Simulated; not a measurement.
# C4H2F8: single points with varied inputs

Aim: run C4H2F8 under a spread of inputs, and see what each costs and gives.

Program: an electronic-structure code, Gaussian basis. Level of theory: the settings change from run to run. These are calculated values, not measurements.

### 1 The geometry

The structure was relaxed beforehand with PBE0-D4 in a triple-zeta def2 set.

SMILES `FC(F)C(F)(F)C(F)C(F)(F)F`, 14 atoms, charge 0, spin multiplicity 1.

Atoms are counted from 1 here; the program's logs count them from 0.

Bond lengths: F1–C2 1.350 Å, C2–F3 1.340 Å, C2–C4 1.537 Å, C2–H13 1.092 Å, C4–F5 1.346 Å, C4–F6 1.346 Å, C4–C7 1.534 Å, C7–F8 1.360 Å, C7–C9 1.529 Å, C7–H14 1.094 Å, C9–F10 1.326 Å, C9–F11 1.329 Å, C9–F12 1.340 Å. Angles: F1–C2–F3 108.6°, F1–C2–C4 108.8°, F1–C2–H13 109.5°, F3–C2–C4 108.5°, F3–C2–H13 109.2°, C4–C2–H13 112.0°, C2–C4–F5 107.7°, C2–C4–F6 108.4°, C2–C4–C7 115.3°, F5–C4–F6 108.0°, F5–C4–C7 110.6°, F6–C4–C7 106.5°, C4–C7–F8 107.9°, C4–C7–C9 115.9°, C4–C7–H14 108.2°, F8–C7–C9 107.7°, F8–C7–H14 109.6°, C9–C7–H14 107.5° and more.

### 2 rPW86-PBE/def2-TZVPP

Options: atoms shaken by 0.03 Å, D3(BJ) with three-body dispersion.

The input, in.yaml:

```yaml
crystal:
  periodic: [false, false, false]
  atoms:
    - {symbol: F, position_ang: [-0.286960, -0.255194, 2.145926]}
    - {symbol: C, position_ang: [0.117872, 0.785175, 1.458837]}
    - {symbol: F, position_ang: [-0.246282, 1.891565, 2.093970]}
    - {symbol: C, position_ang: [-0.601366, 0.758032, 0.085725]}
    - {symbol: F, position_ang: [-0.104961, 1.765176, -0.700661]}
    - {symbol: F, position_ang: [-1.924085, 1.014043, 0.312049]}
    - {symbol: C, position_ang: [-0.575007, -0.545334, -0.645301]}
    - {symbol: F, position_ang: [-1.279291, -0.485642, -1.808947]}
    - {symbol: C, position_ang: [0.860482, -1.051387, -1.023722]}
    - {symbol: F, position_ang: [1.481735, -0.152772, -1.819535]}
    - {symbol: F, position_ang: [0.748426, -2.224873, -1.627655]}
    - {symbol: F, position_ang: [1.567892, -1.174082, 0.104598]}
    - {symbol: H, position_ang: [1.256690, 0.758636, 1.364778]}
    - {symbol: H, position_ang: [-1.045279, -1.304010, 0.017114]}
basis:
  gaussian: {orbitals: def2-TZVPP}
hamiltonian: {xc: {name: rPW86-PBE}, dispersion: d3bjatm}
```

Launch:

```bash
$ dft run in.yaml --threads 4 --pin off --events-out ev --progress --plain --max-ram 46080MiB --backend cuda --devices 0, --max-vram 37GiB
```

Log:

```text
Functional definition: rPW86-PBE
  name "rPW86-PBE"
  cite "Murray, Lee & Langreth, J. Chem. Theory Comput. 5, 2754 (2009) doi:10.1021/ct900365q"
  cite "Perdew, Burke & Ernzerhof, Phys. Rev. Lett. 77, 3865 (1996) doi:10.1103/PhysRevLett.77.3865"
  parent pbe
  exchange = rpw86_x
  correlation = pbe_c
2086 factors; their error is unknown
mean field evaluation 1: about -25963.4901 eV, gradient 6.7e1 eV
mean field evaluation 2: about -25957.8744 eV, gradient 9.4e1 eV
mean field evaluation 4: about -25969.7283 eV, gradient 4.6e0 eV
mean field evaluation 8: about -25969.7637 eV, gradient 2.0e-1 eV
mean field evaluation 16: about -25969.7100 eV, gradient 1.2e-3 eV
mean field -25969.70999153 eV, -954.3692392870 hartree, gradient 7.6e-5 eV, S^2 0.000000; 0 other end points of the search recorded, 0 dependent functions left out
reference -25969.71008200 eV, -954.3692426117 hartree; 49, 49 occupied and 351, 351 virtual orbitals, 2086 factors
Total energy: -25970.02433011 eV, -954.3807910167 hartree
```

Run time: 2.5 s. Hardware: 1 × H100 (card shared with other runs) with 4 threads of AMD EPYC 7R13, shared host; peak host memory 0.99 GiB.

### 3 wB97X-V/STO-3G

Set apart from the defaults: unrestricted orbitals, high accuracy.

The input, in.yaml:

```yaml
crystal:
  periodic: [false, false, false]
  atoms:
    - {symbol: F, position_ang: [-0.302017, -0.235305, 2.197238]}
    - {symbol: C, position_ang: [0.102759, 0.820832, 1.459855]}
    - {symbol: F, position_ang: [-0.246333, 1.947254, 2.096933]}
    - {symbol: C, position_ang: [-0.617961, 0.784032, 0.102659]}
    - {symbol: F, position_ang: [-0.113375, 1.774223, -0.656743]}
    - {symbol: F, position_ang: [-1.923533, 1.040375, 0.306681]}
    - {symbol: C, position_ang: [-0.546803, -0.555341, -0.641679]}
    - {symbol: F, position_ang: [-1.263869, -0.433646, -1.790960]}
    - {symbol: C, position_ang: [0.854968, -1.036485, -1.018067]}
    - {symbol: F, position_ang: [1.497341, -0.180632, -1.801017]}
    - {symbol: F, position_ang: [0.768301, -2.199657, -1.654428]}
    - {symbol: F, position_ang: [1.588276, -1.224322, 0.087401]}
    - {symbol: H, position_ang: [1.188722, 0.792355, 1.348020]}
    - {symbol: H, position_ang: [-0.999176, -1.322784, -0.007193]}
basis:
  gaussian: {orbitals: STO-3G}
magnetization: {spin_polarized: true, initial_magnetization: 0}
hamiltonian: {xc: {name: wB97X-V}}
accuracy: high
output: {forces: true}
```

Launch:

```bash
$ dft run in.yaml --threads 4 --pin off --events-out ev --progress --plain --max-ram 46080MiB --backend cpu
```

Log, cut to the lines that bear on the results:

```text
Functional definition: wB97X-V
  name "wB97X-V"
  cite "Mardirossian & Head-Gordon, Phys. Chem. Chem. Phys. 16, 9904 (2014) doi:10.1039/C3CP54374A"
  cite "Becke, J. Chem. Phys. 107, 8554 (1997) doi:10.1063/1.475007"
  cite "Vydrov & Van Voorhis, J. Chem. Phys. 133, 244103 (2010) doi:10.1063/1.3521275"
[...]
      + integral(e_c_pw_opposite_spin*poly(b97_u_opposite, cos0, cos1)) + vv10(b, c)
1530 factors; integrals over basis functions are off by at most 5.9e-8 eV
359 factors; integrals over basis functions are off by at most 9.8e-10 eV
[...]
mean field -25542.06631693 eV, -938.6536241128 hartree, gradient 3.6e-8 eV, S^2 0.000000; 0 other end points of the search recorded, 0 dependent functions left out
[...]
reference -25542.06631685 eV, -938.6536241100 hartree; 49, 49 occupied and 13, 13 virtual orbitals, 1530 factors
Total energy: -25542.06631685 eV, -938.6536241100 hartree
[...]
Atom 4 at    -0.113375     1.774223    -0.656743 Å, force     1.376476     2.399345    -2.116333 eV/Å
Atom 5 at    -1.923533     1.040375     0.306681 Å, force    -3.403424     0.649195     0.677247 eV/Å
Atom 6 at    -0.546803    -0.555341    -0.641679 Å, force    -1.044880    -0.856264     0.782186 eV/Å
Atom 7 at    -1.263869    -0.433646    -1.790960 Å, force    -1.631593     0.300577    -2.436239 eV/Å
Atom 8 at     0.854968    -1.036485    -1.018067 Å, force    -0.410671     0.236405     1.107537 eV/Å
Atom 9 at     1.497341    -0.180632    -1.801017 Å, force     1.868378     3.059455    -2.591208 eV/Å
Atom 10 at     0.768301    -2.199657    -1.654428 Å, force    -0.496145    -3.783319    -2.136050 eV/Å
Atom 11 at     1.588276    -1.224322     0.087401 Å, force     2.113253    -0.483533     3.313649 eV/Å
Atom 12 at     1.188722     0.792355     1.348020 Å, force     1.639244    -0.108098    -0.558412 eV/Å
Atom 13 at    -0.999176    -1.322784    -0.007193 Å, force    -0.247409    -0.653275     0.809091 eV/Å
Dipole moment:     0.098442    -0.107231     0.069841 e Å
```

Wall time 30 s (4 threads of AMD EPYC 7R13, shared host); peak memory 1.1 GiB.

Largest force 4.423 eV/Å, dipole 0.78 D, ⟨S²⟩ 0.000.

### 4 SVWN5/cc-pVTZ

Options: atoms shaken by 0.08 Å.

The input, in.yaml:

```yaml
crystal:
  periodic: [false, false, false]
  atoms:
    - {symbol: F, position_ang: [-0.265966, -0.327407, 2.105617]}
    - {symbol: C, position_ang: [-0.043488, 0.728044, 1.474847]}
    - {symbol: F, position_ang: [-0.268900, 2.147549, 2.058666]}
    - {symbol: C, position_ang: [-0.618318, 0.708269, 0.071035]}
    - {symbol: F, position_ang: [-0.182141, 1.843461, -0.705594]}
    - {symbol: F, position_ang: [-1.966467, 1.020667, 0.352966]}
    - {symbol: C, position_ang: [-0.643272, -0.502886, -0.443277]}
    - {symbol: F, position_ang: [-1.197268, -0.286017, -1.885087]}
    - {symbol: C, position_ang: [0.874522, -1.096202, -1.121995]}
    - {symbol: F, position_ang: [1.519583, -0.136994, -1.830677]}
    - {symbol: F, position_ang: [0.735023, -2.242642, -1.671089]}
    - {symbol: F, position_ang: [1.495538, -1.200438, 0.057500]}
    - {symbol: H, position_ang: [1.292631, 0.812560, 1.401335]}
    - {symbol: H, position_ang: [-1.042358, -1.300287, -0.030644]}
basis:
  gaussian: {orbitals: cc-pVTZ}
hamiltonian: {xc: {name: SVWN5}}
output: {forces: true}
```

Launch:

```bash
$ dft run in.yaml --threads 4 --pin off --events-out ev --progress --plain --max-ram 46080MiB --backend cuda --devices 0, --max-vram 37GiB
```

Log, cut to the lines that bear on the results:

```text
Functional definition: SVWN5
  name "SVWN5"
  cite "Dirac, Proc. Camb. Phil. Soc. 26, 376 (1930) doi:10.1017/S0305004100016108"
  cite "Slater, Phys. Rev. 81, 385 (1951) doi:10.1103/PhysRev.81.385"
  cite "Vosko, Wilk & Nusair, Can. J. Phys. 58, 1200 (1980) doi:10.1139/p80-159"
[...]
1944 factors; their error is unknown
[...]
mean field -25747.32762887 eV, -946.1968381955 hartree, gradient 2.8e-5 eV, S^2 0.000000; 0 other end points of the search recorded, 0 dependent functions left out
[...]
reference -25747.32765299 eV, -946.1968390820 hartree; 49, 49 occupied and 339, 339 virtual orbitals, 1944 factors
Total energy: -25747.32765299 eV, -946.1968390820 hartree
Atom 0 at    -0.265966    -0.327407     2.105617 Å, force    -2.015432    -1.956528     2.539061 eV/Å
Atom 1 at    -0.043488     0.728044     1.474847 Å, force     7.362155     6.353700    -1.945749 eV/Å
[...]
Atom 4 at    -0.182141     1.843461    -0.705594 Å, force    -0.328506    -3.226711     1.663387 eV/Å
Atom 5 at    -1.966467     1.020667     0.352966 Å, force     0.284026    -0.069083    -0.454802 eV/Å
Atom 6 at    -0.643272    -0.502886    -0.443277 Å, force     4.464608    -2.452978   -12.503546 eV/Å
Atom 7 at    -1.197268    -0.286017    -1.885087 Å, force    -0.029925    -0.612574     2.893917 eV/Å
Atom 8 at     0.874522    -1.096202    -1.121995 Å, force    -2.133670     3.858156     3.327982 eV/Å
Atom 9 at     1.519583    -0.136994    -1.830677 Å, force    -1.028153    -1.890856     0.289252 eV/Å
Atom 10 at     0.735023    -2.242642    -1.671089 Å, force     0.198111    -0.229471    -0.905440 eV/Å
Atom 11 at     1.495538    -1.200438     0.057500 Å, force     1.536030    -0.854274     0.184375 eV/Å
Atom 12 at     1.292631     0.812560     1.401335 Å, force    -3.634475    -0.045135    -0.068029 eV/Å
Atom 13 at    -1.042358    -1.300287    -0.030644 Å, force    -2.456119    -3.779949     2.403317 eV/Å
Dipole moment:     0.261558    -0.713189     0.181951 e Å
```

It took 4.3 s on 1 × H100 (card shared with other runs) with 4 threads of AMD EPYC 7R13, shared host.

Largest force 13.501 eV/Å, dipole 3.75 D.

### 5 BLYP/pcseg-2

Set apart from the defaults: multiplicity 3, atoms shaken by 0.08 Å, D3(BJ) with three-body dispersion, the search for lower states set to off.

The input, in.yaml:

```yaml
crystal:
  periodic: [false, false, false]
  atoms:
    - {symbol: F, position_ang: [-0.331118, -0.322165, 2.082813]}
    - {symbol: C, position_ang: [0.106563, 0.867214, 1.477467]}
    - {symbol: F, position_ang: [-0.318178, 2.016064, 2.118944]}
    - {symbol: C, position_ang: [-0.563412, 0.689429, 0.143072]}
    - {symbol: F, position_ang: [-0.051525, 1.747060, -0.726535]}
    - {symbol: F, position_ang: [-1.945922, 1.109379, 0.217709]}
    - {symbol: C, position_ang: [-0.621661, -0.476934, -0.667824]}
    - {symbol: F, position_ang: [-1.309332, -0.466194, -1.828116]}
    - {symbol: C, position_ang: [0.929299, -1.136242, -1.176895]}
    - {symbol: F, position_ang: [1.572546, -0.103749, -1.731638]}
    - {symbol: F, position_ang: [0.668438, -2.143751, -1.659212]}
    - {symbol: F, position_ang: [1.611527, -1.173301, 0.057512]}
    - {symbol: H, position_ang: [1.231910, 0.761602, 1.340032]}
    - {symbol: H, position_ang: [-1.006545, -1.338115, -0.063475]}
basis:
  gaussian: {orbitals: pcseg-2}
magnetization: {spin_polarized: true, initial_magnetization: 2}
hamiltonian: {xc: {name: BLYP}, dispersion: d3bjatm}
scf: {lower_state_search: off}
output: {forces: true}
```

Launched as before.

Log, cut to the lines that bear on the results:

```text
Functional definition: BLYP
  name "BLYP"
  cite "Becke, Phys. Rev. A 38, 3098 (1988) doi:10.1103/PhysRevA.38.3098"
  cite "Lee, Yang & Parr, Phys. Rev. B 37, 785 (1988) doi:10.1103/PhysRevB.37.785"
[...]
1984 factors; their error is unknown
[...]
mean field -25914.08753662 eV, -952.3251517713 hartree, gradient 7.0e-6 eV, S^2 2.002184; 0 other end points of the search recorded, 0 dependent functions left out
[...]
reference -25914.08791946 eV, -952.3251658407 hartree; 50, 48 occupied and 338, 340 virtual orbitals, 1984 factors
Total energy: -25914.72311433 eV, -952.3485088214 hartree
Atom 0 at    -0.331118    -0.322165     2.082813 Å, force     0.112946     0.081236     1.630801 eV/Å
Atom 1 at     0.106563     0.867214     1.477467 Å, force     0.406157    -1.731779    -1.535266 eV/Å
Atom 2 at    -0.318178     2.016064     2.118944 Å, force     0.433317    -0.520026     0.301575 eV/Å
[...]
Atom 6 at    -0.621661    -0.476934    -0.667824 Å, force    -4.104396    -0.798212     5.360225 eV/Å
Atom 7 at    -1.309332    -0.466194    -1.828116 Å, force     0.346560     0.198267    -2.054155 eV/Å
Atom 8 at     0.929299    -1.136242    -1.176895 Å, force     4.968052    10.132168     5.212193 eV/Å
Atom 9 at     1.572546    -0.103749    -1.731638 Å, force     0.479986    -0.166620    -2.230289 eV/Å
Atom 10 at     0.668438    -2.143751    -1.659212 Å, force    -1.164242   -10.634866    -5.559676 eV/Å
Atom 11 at     1.611527    -1.173301     0.057512 Å, force    -0.913096    -1.252470    -0.165148 eV/Å
Atom 12 at     1.231910     0.761602     1.340032 Å, force    -1.118618     0.832745     0.750787 eV/Å
Atom 13 at    -1.006545    -1.338115    -0.063475 Å, force     0.801539    -0.008501    -0.334618 eV/Å
Dipole moment:     0.507454    -0.895167    -0.401072 e Å
Checks for a lower state left out: stability, starts, cluster_reference, orbital_swaps, neighbouring_geometries, increment
```

Wall time 3.9 s (1 × H100 (card shared with other runs) with 4 threads of AMD EPYC 7R13, shared host); peak host memory 0.97 GiB.

Largest force 12.430 eV/Å, dipole 5.30 D, ⟨S²⟩ 2.002.

[end of part 1 of 2]
